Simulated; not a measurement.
# CH₇SbSi: single points with varied inputs, part 2 of 2

Gaussian basis; the settings change from run to run.

## Step 6: wB97/def2-SVPD

Options: atoms shaken by 0.08 Å.

in.yaml

```yaml
crystal:
  periodic: [false, false, false]
  atoms:
    - {symbol: Si, position_ang: [-0.921239, 0.206294, -0.563491]}
    - {symbol: C, position_ang: [0.245191, -0.923734, -0.051117]}
    - {symbol: Sb, position_ang: [1.702960, 0.070649, 1.136755]}
    - {symbol: H, position_ang: [-1.996810, -0.611388, -1.531449]}
    - {symbol: H, position_ang: [-0.364095, 1.228561, -1.519562]}
    - {symbol: H, position_ang: [-1.707139, 0.787842, 0.623911]}
    - {symbol: H, position_ang: [0.834750, -1.350712, -0.860166]}
    - {symbol: H, position_ang: [-0.057198, -1.780052, 0.479273]}
    - {symbol: H, position_ang: [0.681991, 0.773920, 2.191549]}
    - {symbol: H, position_ang: [2.049710, 1.329400, 0.143628]}
basis:
  gaussian: {orbitals: def2-SVPD}
hamiltonian: {xc: {name: wB97}}
output: {forces: true}
```

The run is started by

```bash
$ dft run in.yaml --threads 2 --pin off --events-out ev --progress --plain --max-ram 4352MiB
```

Standard output, cut to the lines that bear on the results:

```text
Functional definition: wB97
  name "wB97"
  cite "Chai & Head-Gordon, J. Chem. Phys. 128, 084106 (2008) doi:10.1063/1.2834918"
  cite "Becke, J. Chem. Phys. 107, 8554 (1997) doi:10.1063/1.475007"
[...]
  # The coefficients of nought are those of the uniform gas.
[...]
      + integral(e_c_pw_opposite_spin*poly(b97_u_opposite, 1, cos1, cos2, cos3, cos4))
1209 factors; their error is unknown
639 factors; integrals over basis functions are off by at most 1.4e-5 eV
[...]
mean field -15562.03384740 eV, -571.8941955666 hartree, gradient 7.5e-5 eV, S^2 0.000000; 0 other end points of the search recorded, 0 dependent functions left out
[...]
reference -15562.03383577 eV, -571.8941951392 hartree; 25, 25 occupied and 107, 107 virtual orbitals, 1209 factors
Total energy: -15562.03383577 eV, -571.8941951392 hartree
Atom 0 at    -0.921239     0.206294    -0.563491 Å, force    -5.326717     1.497410    -2.806458 eV/Å
Atom 1 at     0.245191    -0.923734    -0.051117 Å, force     3.701005    -1.214077     0.495076 eV/Å
Atom 2 at     1.702960     0.070649     1.136755 Å, force     2.041342    -1.868156     0.809429 eV/Å
Atom 3 at    -1.996810    -0.611388    -1.531449 Å, force     1.011014     1.089758     1.188831 eV/Å
Atom 4 at    -0.364095     1.228561    -1.519562 Å, force     0.008405     0.033581     0.468769 eV/Å
Atom 5 at    -1.707139     0.787842     0.623911 Å, force     0.452694    -0.089542    -0.669185 eV/Å
Atom 6 at     0.834750    -1.350712    -0.860166 Å, force     0.145907     0.015029    -0.610018 eV/Å
Atom 7 at    -0.057198    -1.780052     0.479273 Å, force    -0.891299    -1.295933     1.162941 eV/Å
Atom 8 at     0.681991     0.773920     2.191549 Å, force    -0.928125     0.866998     0.577512 eV/Å
Atom 9 at     2.049710     1.329400     0.143628 Å, force    -0.214227     0.964934    -0.616897 eV/Å
Dipole moment:     0.182815    -0.080038     0.093660 e Å
```

Run time: 8 s. Hardware: 2 threads of Arm Neoverse V1, shared host.

Largest force 6.204 eV/Å, dipole 1.06 D.

## Step 7: wB97M-V/def2-TZVPD

This run has high accuracy.

in.yaml

```yaml
crystal:
  periodic: [false, false, false]
  atoms:
    - {symbol: Si, position_ang: [-1.049476, 0.231422, -0.643509]}
    - {symbol: C, position_ang: [0.274159, -0.944943, -0.058808]}
    - {symbol: Sb, position_ang: [1.800848, -0.028628, 1.182122]}
    - {symbol: H, position_ang: [-2.065337, -0.460639, -1.488347]}
    - {symbol: H, position_ang: [-0.440023, 1.322135, -1.449561]}
    - {symbol: H, position_ang: [-1.747406, 0.832190, 0.523869]}
    - {symbol: H, position_ang: [0.796820, -1.400413, -0.903959]}
    - {symbol: H, position_ang: [-0.155402, -1.758119, 0.532077]}
    - {symbol: H, position_ang: [0.676670, 0.825531, 2.149857]}
    - {symbol: H, position_ang: [1.992346, 1.330365, 0.159161]}
basis:
  gaussian: {orbitals: def2-TZVPD}
hamiltonian: {xc: {name: wB97M-V}}
accuracy: high
output: {forces: true}
```

Same command.

Standard output, cut to the lines that bear on the results:

```text
Functional definition: wB97M-V
  name "wB97M-V"
  cite "Mardirossian & Head-Gordon, J. Chem. Phys. 144, 214110 (2016) doi:10.1063/1.4952647"
  cite "Becke, J. Chem. Phys. 107, 8554 (1997) doi:10.1063/1.475007"
  cite "Vydrov & Van Voorhis, J. Chem. Phys. 133, 244103 (2010) doi:10.1063/1.3521275"
  # Of w^i u^j: cxij and so on, Table III.
[...]
  gx(w, u) = 1 - cx + cx01*u + cx10*w
  gss(w, u) = css00 + css04*u^4 + css10*w + css20*w^2 + css43*w^4*u^3
  gos(w, u) = cos00 + cos10*w + (cos20 + cos21*u)*w^2 + (cos60 + cos61*u)*w^6
[...]
      + integral(e_c_pw_mod_opposite_spin*gos(b97_w_opposite, b97_u_opposite)) + vv10(b, c)
3629 factors; integrals over basis functions are off by at most 3.6e-9 eV
654 factors; integrals over basis functions are off by at most 1.9e-9 eV
[...]
Atom 0 at    -1.049476     0.231422    -0.643509 Å, force    -0.101001     0.063551    -0.051149 eV/Å
Atom 1 at     0.274159    -0.944943    -0.058808 Å, force     0.075290     0.011621     0.052706 eV/Å
Atom 2 at     1.800848    -0.028628     1.182122 Å, force    -0.148678     0.146159    -0.061083 eV/Å
Atom 3 at    -2.065337    -0.460639    -1.488347 Å, force     0.109728     0.071950     0.090593 eV/Å
Atom 4 at    -0.440023     1.322135    -1.449561 Å, force    -0.052729    -0.105559     0.079691 eV/Å
Atom 5 at    -1.747406     0.832190     0.523869 Å, force     0.071696    -0.058930    -0.107965 eV/Å
Atom 6 at     0.796820    -1.400413    -0.903959 Å, force    -0.042130     0.012243     0.033973 eV/Å
Atom 7 at    -0.155402    -1.758119     0.532077 Å, force     0.009876     0.031723    -0.044396 eV/Å
Atom 8 at     0.676670     0.825531     2.149857 Å, force     0.082312    -0.069752    -0.061800 eV/Å
Atom 9 at     1.992346     1.330365     0.159161 Å, force    -0.004363    -0.103006     0.069429 eV/Å
Dipole moment:     0.099644    -0.193686     0.017618 e Å
```

Run time: 1.9 min. Hardware: 2 threads of Arm Neoverse V1, shared host; peak memory 1.7 GiB.

Largest force 0.217 eV/Å, dipole 1.05 D.

## Step 8: LC-wPBE/def2-TZVPP

Set apart from the defaults: the search for lower states set to off.

in.yaml, as its differences from that of step 7:

```diff
@@ -14,5 +14,5 @@
 basis:
-  gaussian: {orbitals: def2-TZVPD}
-hamiltonian: {xc: {name: wB97M-V}}
-accuracy: high
+  gaussian: {orbitals: def2-TZVPP}
+hamiltonian: {xc: {name: LC-wPBE}}
+scf: {lower_state_search: off}
 output: {forces: true}
```

Same command.

Standard output, cut to the lines that bear on the results:

```text
Functional definition: LC-wPBE
  name "LC-wPBE"
  cite "Vydrov & Scuseria, J. Chem. Phys. 125, 234109 (2006) doi:10.1063/1.2409292"
  cite "Heyd & Scuseria, J. Chem. Phys. 120, 7274 (2004) doi:10.1063/1.1668634"
  cite "Ernzerhof & Perdew, J. Chem. Phys. 109, 3313 (1998) doi:10.1063/1.476928"
  cite "Perdew, Burke & Ernzerhof, Phys. Rev. Lett. 77, 3865 (1996) doi:10.1103/PhysRevLett.77.3865"
  parent pbe
[...]
1264 factors; their error is unknown
441 factors; integrals over basis functions are off by at most 2.5e-5 eV
[...]
mean field -15564.53090200 eV, -571.9859606306 hartree, gradient 8.7e-6 eV, S^2 0.000000; 0 other end points of the search recorded, 0 dependent functions left out
[...]
reference -15564.53090201 eV, -571.9859606309 hartree; 25, 25 occupied and 196, 196 virtual orbitals, 1264 factors
Total energy: -15564.53090201 eV, -571.9859606309 hartree
[...]
Atom 1 at     0.274159    -0.944943    -0.058808 Å, force     0.220683     0.114118     0.174641 eV/Å
Atom 2 at     1.800848    -0.028628     1.182122 Å, force    -0.445588     0.198829    -0.243970 eV/Å
Atom 3 at    -2.065337    -0.460639    -1.488347 Å, force     0.071474     0.039730     0.057247 eV/Å
Atom 4 at    -0.440023     1.322135    -1.449561 Å, force    -0.036594    -0.055469     0.040632 eV/Å
Atom 5 at    -1.747406     0.832190     0.523869 Å, force     0.032920    -0.029422    -0.064146 eV/Å
Atom 6 at     0.796820    -1.400413    -0.903959 Å, force    -0.065961     0.027684     0.052176 eV/Å
Atom 7 at    -0.155402    -1.758119     0.532077 Å, force     0.012717     0.057209    -0.066374 eV/Å
Atom 8 at     0.676670     0.825531     2.149857 Å, force     0.164679    -0.127527    -0.096984 eV/Å
Atom 9 at     1.992346     1.330365     0.159161 Å, force     0.011984    -0.186159     0.134173 eV/Å
Dipole moment:     0.084903    -0.181607     0.010945 e Å
Checks for a lower state left out: stability, starts, cluster_reference, orbital_swaps, neighbouring_geometries, increment
```

Run time: 3.9 s. Hardware: 2 threads of Arm Neoverse V1, shared host.

Largest force 0.546 eV/Å, dipole 0.96 D.

## Step 9: revPBE0/def2-SVP

Options: unrestricted orbitals, D3(BJ) with three-body dispersion, high accuracy.

in.yaml, as its differences from that of step 8:

```diff
@@ -14,5 +14,6 @@
 basis:
-  gaussian: {orbitals: def2-TZVPP}
-hamiltonian: {xc: {name: LC-wPBE}}
-scf: {lower_state_search: off}
+  gaussian: {orbitals: def2-SVP}
+magnetization: {spin_polarized: true, initial_magnetization: 0}
+hamiltonian: {xc: {name: revPBE0}, dispersion: d3bjatm}
+accuracy: high
 output: {forces: true}
```

The command is unchanged.

Standard output, cut to the lines that bear on the results:

```text
Functional definition: revPBE0
  name "revPBE0"
  cite "Zhang & Yang, Phys. Rev. Lett. 80, 890 (1998) doi:10.1103/PhysRevLett.80.890"
  cite "Adamo & Barone, J. Chem. Phys. 110, 6158 (1999) doi:10.1063/1.478522"
  cite "Perdew, Burke & Ernzerhof, Phys. Rev. Lett. 77, 3865 (1996) doi:10.1103/PhysRevLett.77.3865"
[...]
2275 factors; integrals over basis functions are off by at most 3.9e-9 eV
[...]
mean field -15561.80406229 eV, -571.8857511194 hartree, gradient 6.7e-8 eV, S^2 0.000000; 0 other end points of the search recorded, 0 dependent functions left out
[...]
reference -15561.80406558 eV, -571.8857512404 hartree; 25, 25 occupied and 68, 68 virtual orbitals, 2275 factors
Total energy: -15562.31047055 eV, -571.9043612799 hartree
Atom 0 at    -1.049476     0.231422    -0.643509 Å, force    -0.109743     0.052009    -0.059744 eV/Å
Atom 1 at     0.274159    -0.944943    -0.058808 Å, force     0.006779     0.103637     0.030407 eV/Å
Atom 2 at     1.800848    -0.028628     1.182122 Å, force     0.304085    -0.047190     0.189028 eV/Å
Atom 3 at    -2.065337    -0.460639    -1.488347 Å, force    -0.104008    -0.068333    -0.085854 eV/Å
Atom 4 at    -0.440023     1.322135    -1.449561 Å, force     0.059991     0.114416    -0.083464 eV/Å
Atom 5 at    -1.747406     0.832190     0.523869 Å, force    -0.073836     0.064235     0.118629 eV/Å
Atom 6 at     0.796820    -1.400413    -0.903959 Å, force     0.128735    -0.131948    -0.241838 eV/Å
Atom 7 at    -0.155402    -1.758119     0.532077 Å, force    -0.131139    -0.229597     0.150092 eV/Å
Atom 8 at     0.676670     0.825531     2.149857 Å, force    -0.084317     0.054607     0.057621 eV/Å
Atom 9 at     1.992346     1.330365     0.159161 Å, force     0.003452     0.088164    -0.074876 eV/Å
Dipole moment:     0.081418    -0.172304     0.010995 e Å
```

It took 12 s on 2 threads of Arm Neoverse V1, shared host; peak memory 0.58 GiB.

Largest force 0.361 eV/Å, dipole 0.92 D, ⟨S²⟩ 0.000.

## Step 10: All runs side by side

| level | charge | multiplicity | geometry | functions | energy (eV) | time |
| --- | --- | --- | --- | --- | --- | --- |
| SPW92/ANO-RCC-VTZP | 1 | 2 | relaxed | 230 | -185175.373 | 5.4 min |
| CAM-B3LYP/STO-3G | 0 | 1 | relaxed | 48 | -179093.261 | 3.8 s |
| B3LYP/def2-TZVPD | 0 | 1 | relaxed | 199 | -15569.741 | 7 s |
| HSE06/x2c-TZVPPall | 0 | 1 | shaken | 231 | -185382.375 | 7 s |
| wB97/def2-SVPD | 0 | 1 | shaken | 132 | -15562.034 | 8 s |
| wB97M-V/def2-TZVPD | 0 | 1 | relaxed | 199 | -15563.884 | 1.9 min |
| LC-wPBE/def2-TZVPP | 0 | 1 | relaxed | 221 | -15564.531 | 3.9 s |
| revPBE0/def2-SVP | 0 | 1 | relaxed | 93 | -15562.310 | 12 s |

## Step 11: Results

This closing draws on all 2 parts.

| quantity | value |
| --- | --- |
| runs | 8 |
| quickest | CAM-B3LYP/STO-3G, 3.8 s |
| slowest | SPW92/ANO-RCC-VTZP, 5.4 min |
| spread of total energies, same state and geometry | 163531.0 eV |
| dipole, same state and geometry | 0.76 to 1.10 D |

**Reading.** Run time spans a factor of 86, from CAM-B3LYP/STO-3G to SPW92/ANO-RCC-VTZP. The jobs differ in tasks and options as well as level. The totals spread over 163531 eV; they can't be compared across methods or bases. At the PBE0-D4/def2-TZVP geometry and in the same state, runs without warnings or point charges leave forces up to 1.54 eV/Å (CAM-B3LYP/STO-3G), against 6.2 eV/Å where the atoms were moved. At that geometry and state the dipole changes by 44 % between the lowest and highest value.
